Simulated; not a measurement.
# C₂H₅FSSi: basis-set convergence

Aim: see how fast density functionals converge with the basis set for C₂H₅FSSi.

Program: an electronic-structure code, Gaussian basis. Level of theory: one geometry, several basis sets. These are calculated values, not measurements.

Levels to be run: PBE0-D4/def2-SVP; ωB97M-V/def2-SVP; PBE0-D4/def2-QZVPP; ωB97M-V/def2-QZVPP; the functionals' def2-TZVPP values are taken from earlier runs.

**1. Structure used throughout**

An earlier PBE0-D4 in a triple-zeta def2 set relaxation fixed the geometry.

SMILES `FC1([SiH3])CS1`, 10 atoms, charge 0, spin multiplicity 1.

Atoms are counted from 1 here; the program's logs count them from 0.

Bond lengths: F1–C2 1.368 Å, C2–Si3 1.885 Å, C2–C4 1.477 Å, C2–S5 1.805 Å, Si3–H6 1.486 Å, Si3–H7 1.483 Å, Si3–H8 1.482 Å, C4–S5 1.805 Å, C4–H9 1.085 Å, C4–H10 1.085 Å. Angles: F1–C2–Si3 113.8°, F1–C2–C4 114.9°, F1–C2–S5 115.8°, Si3–C2–C4 122.8°, Si3–C2–S5 115.2°, C4–C2–S5 65.9°, C2–Si3–H6 109.8°, C2–Si3–H7 106.9°, C2–Si3–H8 109.1°, H6–Si3–H7 110.2°, H6–Si3–H8 109.8°, H7–Si3–H8 111.0°, C2–C4–S5 65.9°, C2–C4–H9 115.5°, C2–C4–H10 119.2°, S5–C4–H9 115.1°, S5–C4–H10 116.4°, H9–C4–H10 115.5° and more.

Geometry (Å):

```csv
atom,x (Å),y (Å),z (Å)
F1,-1.9077,-0.0439,0.0324
C2,-0.5693,0.0815,-0.2237
Si3,0.4880,-1.2615,0.5717
C4,-0.0982,1.4693,-0.4040
S5,-0.1319,0.4976,-1.9247
H6,0.1563,-1.3734,2.0161
H7,1.9031,-0.8527,0.4029
H8,0.2230,-2.5524,-0.1061
H9,-0.8625,2.2358,-0.3299
H10,0.8824,1.7485,-0.0319
```

**2. PBE0-D4 in def2-SVP**

Contents of in.yaml:

```yaml
crystal:
  periodic: [false, false, false]
  atoms:
    - {symbol: F, position_ang: [-1.907700, -0.043915, 0.032373]}
    - {symbol: C, position_ang: [-0.569319, 0.081542, -0.223689]}
    - {symbol: Si, position_ang: [0.488012, -1.261457, 0.571710]}
    - {symbol: C, position_ang: [-0.098229, 1.469279, -0.404035]}
    - {symbol: S, position_ang: [-0.131928, 0.497608, -1.924655]}
    - {symbol: H, position_ang: [0.156274, -1.373438, 2.016127]}
    - {symbol: H, position_ang: [1.903089, -0.852651, 0.402866]}
    - {symbol: H, position_ang: [0.222958, -2.552429, -0.106087]}
    - {symbol: H, position_ang: [-0.862467, 2.235800, -0.329901]}
    - {symbol: H, position_ang: [0.882410, 1.748461, -0.031910]}
basis:
  gaussian: {orbitals: def2-SVP}
hamiltonian: {xc: pbe0, dispersion: d4}
output: {orbitals: {seedname: orbitals}}
```

Launch:

```console
$ dft run in.yaml --threads 4 --pin off --events-out ev --progress --plain --max-ram 10444MiB
```

Log:

```text
Functional definition: PBE0
  name "PBE0"
  cite "Adamo & Barone, J. Chem. Phys. 110, 6158 (1999) doi:10.1063/1.478522"
  cite "Perdew, Burke & Ernzerhof, Phys. Rev. Lett. 77, 3865 (1996) doi:10.1103/PhysRevLett.77.3865"
  parent pbe
  parameter a = 0.25
  parameter kappa = 0.804
  parameter beta = 0.06672455060314922
  exchange = (1 - a)*pbe_x(kappa = kappa, mu = beta*pi^2/3) + a*exact_x
  correlation = pbe_c(beta = beta)
1001 factors; integrals over basis functions are off by at most 1.4e-3 eV
mean field evaluation 1: about -23559.6216 eV, gradient 3.5e1 eV
mean field evaluation 2: about -23557.2982 eV, gradient 4.5e1 eV
mean field evaluation 4: about -23562.3449 eV, gradient 2.4e0 eV
mean field evaluation 8: about -23562.4958 eV, gradient 1.4e-1 eV
mean field evaluation 16: about -23562.4958 eV, gradient 4.1e-5 eV
mean field -23562.49581282 eV, -865.9057498878 hartree, gradient 4.1e-5 eV, S^2 0.000000; 0 other end points of the search recorded, 0 dependent functions left out
reference -23562.49583721 eV, -865.9057507843 hartree; 28, 28 occupied and 75, 75 virtual orbitals, 1001 factors
Total energy: -23562.70303904 eV, -865.9133653108 hartree
```

It took 1.1 s on 4 threads, shared host.

**3. ωB97M-V in def2-SVP**

in.yaml, as its differences from that of step 2:

```diff
@@ -15,3 +15,3 @@
   gaussian: {orbitals: def2-SVP}
-hamiltonian: {xc: pbe0, dispersion: d4}
+hamiltonian: {xc: {name: wB97M-V}}
 output: {orbitals: {seedname: orbitals}}
```

The command is unchanged.

Log (excerpt; [...] marks lines left out):

```text
Functional definition: wB97M-V
  name "wB97M-V"
  cite "Mardirossian & Head-Gordon, J. Chem. Phys. 144, 214110 (2016) doi:10.1063/1.4952647"
  cite "Becke, J. Chem. Phys. 107, 8554 (1997) doi:10.1063/1.475007"
  cite "Vydrov & Van Voorhis, J. Chem. Phys. 133, 244103 (2010) doi:10.1063/1.3521275"
  # Of w^i u^j: cxij and so on, Table III.
[...]
  gx(w, u) = 1 - cx + cx01*u + cx10*w
  gss(w, u) = css00 + css04*u^4 + css10*w + css20*w^2 + css43*w^4*u^3
  gos(w, u) = cos00 + cos10*w + (cos20 + cos21*u)*w^2 + (cos60 + cos61*u)*w^6
[...]
      + integral(e_c_pw_mod_opposite_spin*gos(b97_w_opposite, b97_u_opposite)) + vv10(b, c)
1001 factors; integrals over basis functions are off by at most 1.4e-3 eV
305 factors; integrals over basis functions are off by at most 6.3e-6 eV
[...]
mean field -23571.70667905 eV, -866.2442429784 hartree, gradient 3.4e-5 eV, S^2 0.000000; 0 other end points of the search recorded, 0 dependent functions left out
reference -23571.70671845 eV, -866.2442444262 hartree; 28, 28 occupied and 75, 75 virtual orbitals, 1001 factors
Total energy: -23571.70671845 eV, -866.2442444262 hartree
```

It took 4.4 s on 4 threads, shared host; peak memory 0.33 GiB.

**4. PBE0-D4 in def2-QZVPP**

in.yaml, as its differences from that of step 3:

```diff
@@ -14,4 +14,4 @@
 basis:
-  gaussian: {orbitals: def2-SVP}
-hamiltonian: {xc: {name: wB97M-V}}
+  gaussian: {orbitals: "def2-QZVPP.json"}
+hamiltonian: {xc: pbe0, dispersion: d4}
 output: {orbitals: {seedname: orbitals}}
```

Same command.

Log:

```text
Functional definition: PBE0
  name "PBE0"
  cite "Adamo & Barone, J. Chem. Phys. 110, 6158 (1999) doi:10.1063/1.478522"
  cite "Perdew, Burke & Ernzerhof, Phys. Rev. Lett. 77, 3865 (1996) doi:10.1103/PhysRevLett.77.3865"
  parent pbe
  parameter a = 0.25
  parameter kappa = 0.804
  parameter beta = 0.06672455060314922
  exchange = (1 - a)*pbe_x(kappa = kappa, mu = beta*pi^2/3) + a*exact_x
  correlation = pbe_c(beta = beta)
1596 factors; their error is unknown
mean field evaluation 1: about -23569.9953 eV, gradient 5.0e1 eV
mean field evaluation 2: about -23562.3339 eV, gradient 7.3e1 eV
mean field evaluation 4: about -23575.5509 eV, gradient 4.2e0 eV
mean field evaluation 8: about -23575.5868 eV, gradient 6.2e-2 eV
mean field evaluation 16: about -23575.6049 eV, gradient 8.4e-5 eV
mean field -23575.60488639 eV, -866.3874994559 hartree, gradient 8.4e-5 eV, S^2 0.000000; 0 other end points of the search recorded, 0 dependent functions left out
reference -23575.60492582 eV, -866.3875009050 hartree; 28, 28 occupied and 433, 433 virtual orbitals, 1596 factors
Total energy: -23575.81212764 eV, -866.3951154315 hartree
```

Run time: 8 s. Hardware: 4 threads, shared host; peak memory 1.7 GiB.

**5. ωB97M-V in def2-QZVPP**

in.yaml, as its differences from that of step 4:

```diff
@@ -15,3 +15,3 @@
   gaussian: {orbitals: "def2-QZVPP.json"}
-hamiltonian: {xc: pbe0, dispersion: d4}
+hamiltonian: {xc: {name: wB97M-V}}
 output: {orbitals: {seedname: orbitals}}
```

The command is unchanged.

Log (excerpt; [...] marks lines left out):

```text
Functional definition: wB97M-V
  name "wB97M-V"
  cite "Mardirossian & Head-Gordon, J. Chem. Phys. 144, 214110 (2016) doi:10.1063/1.4952647"
  cite "Becke, J. Chem. Phys. 107, 8554 (1997) doi:10.1063/1.475007"
  cite "Vydrov & Van Voorhis, J. Chem. Phys. 133, 244103 (2010) doi:10.1063/1.3521275"
  # Of w^i u^j: cxij and so on, Table III.
[...]
  gx(w, u) = 1 - cx + cx01*u + cx10*w
  gss(w, u) = css00 + css04*u^4 + css10*w + css20*w^2 + css43*w^4*u^3
  gos(w, u) = cos00 + cos10*w + (cos20 + cos21*u)*w^2 + (cos60 + cos61*u)*w^6
[...]
      + integral(e_c_pw_mod_opposite_spin*gos(b97_w_opposite, b97_u_opposite)) + vv10(b, c)
1548 factors; their error is unknown
353 factors; integrals over basis functions are off by at most 7.1e-6 eV
[...]
mean field -23584.93180709 eV, -866.7302574697 hartree, gradient 5.4e-5 eV, S^2 0.000000; 0 other end points of the search recorded, 0 dependent functions left out
reference -23584.93186996 eV, -866.7302597799 hartree; 28, 28 occupied and 433, 433 virtual orbitals, 1548 factors
Total energy: -23584.93186996 eV, -866.7302597799 hartree
```

Run time: 19 s. Hardware: 4 threads, shared host; peak memory 2.1 GiB.

**6. Functionals by basis**

The def2-TZVPP values come from earlier runs at the same geometry.

```csv
functional,basis,functions,energy (eV),from the largest (eV),HOMO (eV),LUMO (eV)
PBE0-D4,def2-SVP,103,-23562.7030,13.109,-7.01,0.09
PBE0-D4,def2-TZVPP,247,-23574.9578,0.854,-7.11,-0.29
PBE0-D4,def2-QZVPP,461,-23575.8121,0.000,-7.14,-0.41
ωB97M-V,def2-SVP,103,-23571.7067,13.225,-9.18,2.29
ωB97M-V,def2-TZVPP,247,-23584.1295,0.802,-9.31,1.72
ωB97M-V,def2-QZVPP,461,-23584.9319,0.000,-9.34,1.41
```

**7. What came out**

```
                                       quantity           value
PBE0-D4: double and triple zeta above quadruple  13.11, 0.85 eV
ωB97M-V: double and triple zeta above quadruple  13.23, 0.80 eV
```

For PBE0-D4 the step from double to triple zeta gains 12.25 eV and the next only 0.85 eV. These are total energies; as a rule much of such shifts cancels in differences, which this series doesn't test. The LUMO of ωB97M-V is positive and keeps falling with the basis (2.29 to 1.41 eV): an unbound level that the basis holds in place.

For PBE0-D4 the largest set took about 8 times as long as the smallest (8 s against 1.1 s).
